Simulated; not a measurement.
# MnPt: magnetic states, part 3 of 4

The task, for MnPt: find which magnetic order is lowest.

DFT PBE, scalar-relativistic, plane waves, PAW. Earlier steps stand in the parts before.

## 7. Start: antiferromagnetic, doubled cell, propagation vector (0, 1/2, 0)

input.yaml reads:

```yaml
crystal:
  lattice:
    - [2.83, 0.0, 0.0]
    - [0.0, 5.66, 0.0]
    - [0.0, 0.0, 3.66]
  atoms:
    - { symbol: Mn, position: [0.0, 0.0, 0.0], spin: 4.0 }
    - { symbol: Pt, position: [0.5, 0.25, 0.5] }
    - { symbol: Mn, position: [0.0, 0.5, 0.0], spin: -4.0 }
    - { symbol: Pt, position: [0.5, 0.75, 0.5] }
basis:
  ecutwfc: 420
kpoints:
  mp_grid: { grid: [14, 7, 12] }
hamiltonian:
  xc: pbe
scf:
  occupations: { method: gaussian, width: 0.1 }
  lower_state_search: "off"
output:
  forces: true
  stress: true
  eigenvalues: true
  populations: true
magnetization:
  spin_polarized: true
```

Command:

```sh
dft run input.yaml --threads 1 --pin off --max-ram 2560MiB --backend cpu --events-out ev --progress --plain --runs-dir out
```

Log:

```text
[... 41 lines left out ...]
SCF 1 converged in 10 iterations: F = -32845.383576 eV  dr2 = 3.04e-8
SCF converged after 10 iterations
Magnetization: 0.0000 μB (33.0000 up, 33.0000 down)
Absolute magnetization: 7.9378 μB (∫|ρ↑−ρ↓|, with the PAW one-centre terms)
Spin contamination: 4.0837 ħ² per cell (⟨S²⟩ above its minimum at these occupations)
Per-site moments (μB) at R_I (Å): [(3.691085277731838, 1.1185787683205417), (-9.912895525610135e-17, 1.1185787683205417), (-3.691085277731838, 1.1185787683205417), (1.1380439729498606e-16, 1.1185787683205417)]
Free energy (F): -32845.383576 eV
Harris-Foulkes:  -32845.383576 eV  (|F-HF|=1.41e-8)
Internal energy: -32845.376740 eV  (E = F + TS)
E sigma→0 (E₀):  -32845.380158 eV
Entropy (-TS):   -0.006836 eV (-1.709 meV/atom)
Fermi energy:    19.415114 eV
--- Per-component energies (eV) ---
  E_band       = -743.184458
  E_kinetic    = 1878.518989
  E_local      = -6682.037765  (includes V_loc(G=0)·N_el)
  E_nonlocal   = 891.546454
  E_hartree    = 2623.851437
  E_xc         = -750.128128
  E_vxc        = -895.535220  (∫ρ·V_xc dr)
  E_paw        = -21514.036607  (= ΣΔE_a)
  E_vpaw       = -1183.375727  (= ΣTr[D̂ρ^β])
  E_aug_tail   = 0.000361  (compensation charges beyond the density's cutoff)
  E_ewald      = -9293.091481
  E_smearing   = -0.006836  (= −TS)
  E_closure    = 0.000000  (closes the sum)
  Σ components = -32845.383576   (vs F -32845.383576, Δ=0.00e0)
--- Forces (eV/Å), atoms counted from 1 ---
  atom   1  Mn    -0.00000000     0.00000000     0.00000000
  atom   2  Pt     0.00000000    -0.00000000     0.00000000
  atom   3  Mn     0.00000000     0.00000000     0.00000000
  atom   4  Pt    -0.00000000     0.00000000     0.00000000
  max |Σ_I F_I| component: 3.16e-30 eV/Å
--- Stress (GPa, compression-positive) ---
        3.179119       0.000000       0.000000
        0.000000      -0.743192       0.000000
        0.000000       0.000000       0.770449
  P = ⅓ Tr σ = 1.0688 GPa (10.688 kbar)
--- Band table (eV; the first three rows and the last of 448) ---
  k-point 0 ↑: bands = ["-79.0414", "-79.0331", "-61.5804", "-57.5556", "-33.3592", "-33.2519", "-33.2267", "-33.1751", "-33.1605", "-33.1572", "-30.3563", "-30.2851", "-30.2658", "-26.4270", "-26.3407", "-26.2959", "10.2853", "13.5257", "13.6617", "13.7799", "15.1714", "15.1813", "15.5853", "16.2599", "16.4673", "16.8182", "16.9071", "17.3945", "17.7029", "17.7061", "18.1432", "18.5077", "18.6323", "20.2808", "20.9447", "21.0991", "21.3945", "21.6587", "22.0845", "22.5387", "29.9658", "30.0896", "30.1215", "30.7596", "31.2925"]
  k-point 1 ↑: bands = ["-79.0414", "-79.0331", "-61.5804", "-57.5556", "-33.3595", "-33.2520", "-33.2277", "-33.1750", "-33.1604", "-33.1572", "-30.3560", "-30.2854", "-30.2659", "-26.4268", "-26.3411", "-26.2960", "10.3766", "13.5317", "13.7005", "13.8055", "14.8060", "15.2348", "15.9839", "16.3061", "16.4541", "16.8053", "16.9130", "17.2284", "17.7154", "17.8154", "18.1365", "18.5585", "18.6511", "20.2546", "20.9261", "21.0134", "21.4127", "21.6180", "21.9571", "22.2056", "29.4717", "30.0296", "30.3288", "30.3337", "31.1155"]
  k-point 2 ↑: bands = ["-79.0414", "-79.0331", "-61.5804", "-57.5555", "-33.3605", "-33.2523", "-33.2303", "-33.1746", "-33.1600", "-33.1571", "-30.3552", "-30.2864", "-30.2662", "-26.4263", "-26.3423", "-26.2961", "10.6432", "13.5361", "13.8027", "13.8765", "14.3650", "15.4124", "16.3919", "16.4374", "16.4904", "16.8125", "16.9456", "16.9542", "17.7461", "17.9600", "18.1379", "18.6671", "18.6733", "20.1359", "20.7782", "20.8654", "21.0698", "21.4673", "21.5308", "22.0446", "27.8783", "29.2080", "30.9176", "30.9185", "32.1976"]
  k-point 223 ↓: bands = ["-79.0298", "-79.0280", "-61.5710", "-57.5450", "-33.3695", "-33.3633", "-33.2628", "-33.2317", "-33.2257", "-33.2190", "-30.3628", "-30.3474", "-30.2806", "-26.4169", "-26.4086", "-26.3350", "13.8817", "14.2635", "14.6238", "14.6479", "15.1044", "15.3776", "15.7058", "15.7514", "16.5069", "16.8268", "17.1028", "17.3716", "17.4145", "18.3746", "18.3916", "18.9643", "19.0260", "20.1031", "20.9507", "22.1412", "22.8751", "22.8837", "23.9257", "24.2593", "24.3764", "25.0770", "26.0865", "27.2189", "31.7110"]
--- Löwdin populations: 4 sites ---
  site symbol       q [e]    m [muB]
     0     Mn     14.5405     3.9218
     1     Pt     18.0987    -0.0000
     2     Mn     14.5405    -3.9218
     3     Pt     18.0987    -0.0000
  spilling = 0.010935 (of n_electrons = 66.000000)
```

Run time: 45 s. Hardware: 1 thread of Arm Neoverse V1, shared host; peak memory 0.83 GiB.

Result: -8211.3450 eV/atom at zero smearing, pressure 1.07 GPa and no gap on the mesh. Site moments in spheres: Mn +3.69, Mn -3.69 μB; cell moment 0.00 μB.

## 8. Magnetic start: ferromagnetic, doubled cell

input.yaml reads:

```yaml
crystal:
  lattice:
    - [2.83, 0.0, 0.0]
    - [0.0, 2.83, 3.66]
    - [0.0, 0.0, 7.32]
  atoms:
    - { symbol: Mn, position: [0.0, 0.0, 0.0], spin: 4.0 }
    - { symbol: Pt, position: [0.5, 0.5, 0.0] }
    - { symbol: Mn, position: [0.0, 0.0, 0.5], spin: 4.0 }
    - { symbol: Pt, position: [0.5, 0.5, 0.5] }
basis:
  ecutwfc: 420
kpoints:
  mp_grid: { grid: [14, 14, 14] }
hamiltonian:
  xc: pbe
scf:
  occupations: { method: gaussian, width: 0.1 }
  lower_state_search: "off"
output:
  forces: true
  stress: true
  eigenvalues: true
  populations: true
magnetization:
  spin_polarized: true
```

Command:

```sh
dft run input.yaml --threads 1 --pin off --max-ram 2560MiB --backend cpu --events-out ev --progress --plain --runs-dir out
```

Log:

```text
Warning: RAYON_NUM_THREADS=1 ignored (pool sized by the plan → 1); use --threads N
[... 9 set-up lines as earlier in the session ...]
Crystal: 4 atoms, lattice volume = 58.625 Å³
Basis set: ecut = 420 eV, 1117 PW (Γ), exchange–correlation on 40×64×100 points (8 copies of the dense FFT grid, shifted against one another)
Bands: 45, of which v1, the nominal top of the filled ones, is band 33 counted from 1 (32 counted from 0)
[... 1 set-up line as earlier in the session ...]
Space group: P4/mmm (ITA 123), of the structure as read, at distance tolerance 3.9e-5 Å
Magnetic group: BNS 123.339 (UNI 999), of the structure as read, at distance tolerance 3.9e-5 Å
k-points: 456 of 2744
[... 6 set-up lines as earlier in the session ...]
Starting moments: Σ|m| = 8 μB on 2 of 4 sites
[... 2 set-up lines as earlier in the session ...]
SCF iter   1: F=—  HF=-32848.032542 eV  |F-HF|=—  |Δ(HF+E_count)|=         —  Δρ=1.32e-1 (↑7.23e-2 ↓1.32e-1)  dr2=3.49e1  dr2_m=1.08e0  M=6.076 μB ∫|m|=6.307 μB  β_m=0.30  ethr=3.10e-3  ⟨swp⟩=5.2  Hψ=129179  notcnv=0  defer=476
preconditioner: auto → Kerker (q_TF=auto, 2.783 Å⁻¹)  [metal: Δε(μ)=0.001 eV  Ē_g=8.209 eV  σ=0.100 eV  W_gap=0.00  n_scr=18 (ndim 8)  ℏωp=28.3 eV  f_vac=0.000  D(μ)=6.26/eV (n_scr^D=76)]
spin=Collinear: Kerker preconditioning applied to the charge; magnetization (m = ρ↑ − ρ↓) channel mixes plain (no charge-response kernel on spin).
SCF iter   2: F=—  HF=-32845.241618 eV  |F-HF|=—  |Δ(HF+E_count)|=    2.79e0  Δρ=4.00e-2 (↑4.00e-2 ↓3.41e-2)  dr2=1.86e0  dr2_m=1.32e-1  M=8.005 μB ∫|m|=8.089 μB  β_m=0.30  ethr=3.10e-3  ⟨swp⟩=3.2  Hψ=78130  notcnv=0  defer=3474
SCF iter   3: F=—  HF=-32844.935640 eV  |F-HF|=—  |Δ(HF+E_count)|=   3.06e-1  Δρ=2.40e-2 (↑1.00e-2 ↓2.40e-2)  dr2=4.31e-1  dr2_m=5.94e-2  M=8.097 μB ∫|m|=8.207 μB  β_m=0.30  ethr=2.82e-3  ⟨swp⟩=2.1  Hψ=57575  notcnv=0  defer=3386
Mixer restart at iter 3: flushing history
spin-set hold released at iteration 3 (the charge has settled, or the pull on large starting moments outlasts its swing): the magnetisation degrees of freedom join the quasi-Newton model from the next iteration; the mixer history was flushed
SCF iter   4: F=—  HF=-32844.898270 eV  |F-HF|=—  |Δ(HF+E_count)|=   3.74e-2  Δρ=1.75e-2 (↑6.73e-3 ↓1.75e-2)  dr2=1.52e-1  dr2_m=4.69e-2  M=8.197 μB ∫|m|=8.320 μB  β_m=0.57  ethr=6.54e-4  ⟨swp⟩=2.1  Hψ=47722  notcnv=0  defer=3376
SCF iter   5: F=—  HF=-32844.927127 eV  |F-HF|=—  |Δ(HF+E_count)|=   2.89e-2  Δρ=6.26e-3 (↑4.73e-3 ↓6.26e-3)  dr2=2.45e-2  dr2_m=1.07e-2  M=8.363 μB ∫|m|=8.518 μB  β_m=0.73  ethr=2.31e-4  ⟨swp⟩=2.0  Hψ=60968  notcnv=0  defer=3377
SCF iter   6: F=—  HF=-32844.934931 eV  |F-HF|=—  |Δ(HF+E_count)|=   7.80e-3  Δρ=5.39e-3 (↑5.39e-3 ↓3.31e-3)  dr2=2.86e-2  dr2_m=3.10e-3  M=8.368 μB ∫|m|=8.542 μB  β_m=0.69  ethr=3.71e-5  ⟨swp⟩=2.2  Hψ=63213  notcnv=0  defer=3378
SCF iter   7: F=—  HF=-32844.932675 eV  |F-HF|=—  |Δ(HF+E_count)|=   2.26e-3  Δρ=8.62e-4 (↑8.62e-4 ↓5.89e-4)  dr2=5.62e-4  dr2_m=1.11e-4  M=8.395 μB ∫|m|=8.575 μB  β_m=0.84  ethr=3.71e-5  ⟨swp⟩=2.1  Hψ=54433  notcnv=0  defer=3367
SCF iter   8: F=—  HF=-32844.932803 eV  |F-HF|=—  |Δ(HF+E_count)|=   1.28e-4  Δρ=1.45e-4 (↑1.24e-4 ↓1.45e-4)  dr2=3.09e-5  dr2_m=1.11e-6  M=8.402 μB ∫|m|=8.586 μB  β_m=0.81  ethr=8.52e-7  ⟨swp⟩=2.1  Hψ=55073  notcnv=0  defer=3363
SCF iter   9: F=—  HF=-32844.932793 eV  |F-HF|=—  |Δ(HF+E_count)|=   1.00e-5  Δρ=8.34e-5 (↑8.34e-5 ↓6.94e-5)  dr2=1.80e-5  dr2_m=1.69e-7  M=8.401 μB ∫|m|=8.585 μB  β_m=0.91  ethr=4.68e-8  ⟨swp⟩=2.0  Hψ=66355  notcnv=0  defer=3363
SCF iter  10: F=—  HF=-32844.932791 eV  |F-HF|=—  |Δ(HF+E_count)|=   1.44e-6  Δρ=1.53e-5 (↑1.53e-5 ↓9.16e-6)  dr2=2.88e-7  dr2_m=4.87e-8  M=8.401 μB ∫|m|=8.585 μB  β_m=0.90  ethr=2.72e-8  ⟨swp⟩=1.2  Hψ=38290  notcnv=0  defer=3363
SCF iter  11: F=—  HF=-32844.932791 eV  |F-HF|=—  |Δ(HF+E_count)|=   1.57e-9  Δρ=9.01e-6 (↑5.60e-6 ↓9.01e-6)  dr2=1.17e-7  dr2_m=3.50e-9  M=8.401 μB ∫|m|=8.584 μB  β_m=0.95  ethr=1.52e-10  ⟨swp⟩=9.4  Hψ=175633  notcnv=0
SCF iter  12: F=-32844.932791 eV  HF=-32844.932791 eV  |F-HF|=1.83e-9  |Δ(HF+E_count)|=   1.18e-8  Δρ=1.84e-6 (↑1.16e-6 ↓1.84e-6)  dr2=3.24e-9  dr2_m=6.67e-10  M=8.401 μB ∫|m|=8.584 μB  ethr=1.52e-10  ⟨swp⟩=3.0  Hψ=103061  notcnv=0
SCF 1 converged in 12 iterations: F = -32844.932791 eV  dr2 = 3.24e-9
SCF converged after 12 iterations
Magnetization: 8.4007 μB (37.2004 up, 28.7996 down)
Absolute magnetization: 8.5860 μB (∫|ρ↑−ρ↓|, with the PAW one-centre terms)
Spin contamination: 0.1858 ħ² per cell (⟨S²⟩ above its minimum at these occupations)
Per-site moments (μB) at R_I (Å): [(3.742118856664313, 1.1185787683205417), (0.3792730311436062, 1.1185787683205417), (3.742118856664313, 1.1185787683205417), (0.3792730311436063, 1.1185787683205417)]
Free energy (F): -32844.932791 eV
Harris-Foulkes:  -32844.932791 eV  (|F-HF|=1.83e-9)
Internal energy: -32844.921898 eV  (E = F + TS)
E sigma→0 (E₀):  -32844.927345 eV
Entropy (-TS):   -0.010893 eV (-2.723 meV/atom)
Fermi energy:    19.413730 eV
--- Per-component energies (eV) ---
  E_band       = -739.951380
  E_kinetic    = 1879.231623
  E_local      = -6686.385083  (includes V_loc(G=0)·N_el)
  E_nonlocal   = 893.444624
  E_hartree    = 2626.904640
  E_xc         = -750.041325
  E_vxc        = -895.423087  (∫ρ·V_xc dr)
  E_paw        = -21514.985258  (= ΣΔE_a)
  E_vpaw       = -1184.629191  (= ΣTr[D̂ρ^β])
  E_aug_tail   = 0.000361  (compensation charges beyond the density's cutoff)
  E_ewald      = -9293.091481
  E_smearing   = -0.010893  (= −TS)
  E_closure    = -0.000000  (closes the sum)
  Σ components = -32844.932791   (vs F -32844.932791, Δ=0.00e0)
--- Forces (eV/Å), atoms counted from 1 ---
  atom   1  Mn    -0.00000000     0.00000000     0.00000000
  atom   2  Pt     0.00000000     0.00000000     0.00000000
  atom   3  Mn     0.00000000     0.00000000     0.00000000
  atom   4  Pt    -0.00000000     0.00000000    -0.00000000
  max |Σ_I F_I| component: 2.21e-29 eV/Å
--- Stress (GPa, compression-positive) ---
        6.387817       0.000000       0.000000
        0.000000       6.102378       0.000000
        0.000000       0.000000       1.022464
  P = ⅓ Tr σ = 4.5042 GPa (45.042 kbar)
--- Band table (eV; the first three rows and the last of 912) ---
  k-point 0 ↑: bands = ["-79.0691", "-79.0607", "-61.5831", "-61.5736", "-33.4391", "-33.3104", "-33.2996", "-33.2339", "-33.2318", "-33.2127", "-30.3795", "-30.2888", "-30.2854", "-30.2850", "-30.2827", "-30.2770", "10.1214", "13.1377", "13.2096", "13.3816", "13.5535", "15.7796", "15.9431", "16.1461", "16.1478", "16.3495", "16.8023", "16.8674", "17.4485", "18.0794", "18.4373", "18.7038", "18.9434", "18.9975", "19.0083", "19.1047", "19.2198", "19.3276", "19.3299", "22.3292", "23.7749", "26.1156", "29.6895", "29.8703", "29.8705"]
  k-point 1 ↑: bands = ["-79.0690", "-79.0608", "-61.5830", "-61.5738", "-33.4364", "-33.3101", "-33.2995", "-33.2364", "-33.2315", "-33.2129", "-30.3785", "-30.2891", "-30.2868", "-30.2854", "-30.2827", "-30.2772", "10.1690", "13.1576", "13.2176", "13.4073", "13.5773", "15.8025", "15.9625", "16.1397", "16.1631", "16.3301", "16.8019", "16.8572", "17.4447", "18.0690", "18.1494", "18.6205", "18.6794", "18.9624", "19.0851", "19.2015", "19.2130", "19.3049", "19.4230", "22.3642", "23.9668", "26.2329", "29.5299", "29.9668", "29.9933"]
  k-point 2 ↑: bands = ["-79.0687", "-79.0611", "-61.5827", "-61.5741", "-33.4286", "-33.3091", "-33.2993", "-33.2437", "-33.2307", "-33.2135", "-30.3755", "-30.2913", "-30.2893", "-30.2863", "-30.2826", "-30.2775", "10.3105", "13.1528", "13.2984", "13.4809", "13.6507", "15.8633", "16.0272", "16.1158", "16.2053", "16.2592", "16.8053", "16.8367", "17.4369", "17.6876", "18.0399", "18.0943", "18.5890", "18.8386", "18.9048", "19.0002", "19.1763", "19.2564", "19.9679", "22.4436", "24.3818", "26.6307", "29.1349", "30.2481", "30.3117"]
  k-point 455 ↓: bands = ["-78.8170", "-78.8089", "-57.4835", "-57.4733", "-33.1360", "-33.1178", "-33.1147", "-33.0055", "-32.9744", "-32.9166", "-26.3726", "-26.3670", "-26.3625", "-26.2937", "-26.2822", "-26.2564", "13.4894", "13.7555", "13.8050", "14.7292", "14.8824", "14.8837", "16.5441", "17.0301", "17.1209", "19.1601", "19.1839", "19.9292", "20.2960", "20.3683", "20.9009", "20.9440", "20.9443", "21.8820", "22.0327", "22.1896", "22.1900", "22.2042", "22.2346", "22.5353", "25.3216", "27.1969", "27.6398", "30.2110", "31.8022"]
--- Löwdin populations: 4 sites ---
  site symbol       q [e]    m [muB]
     0     Mn     14.5180     3.9001
     1     Pt     18.1074     0.3600
     2     Mn     14.5180     3.9001
     3     Pt     18.1074     0.3600
  spilling = 0.011352 (of n_electrons = 66.000000)
```

It took 3 min on 1 thread of Arm Neoverse V1, shared host; peak memory 1.5 GiB.

This run gives -8211.2318 eV/atom at zero smearing, pressure 4.50 GPa and no gap on the mesh. Site moments in spheres: Mn +3.74 (×2), Pt +0.38 (×2) μB; cell moment 8.40 μB.

(Continued in part 4 of 4.)
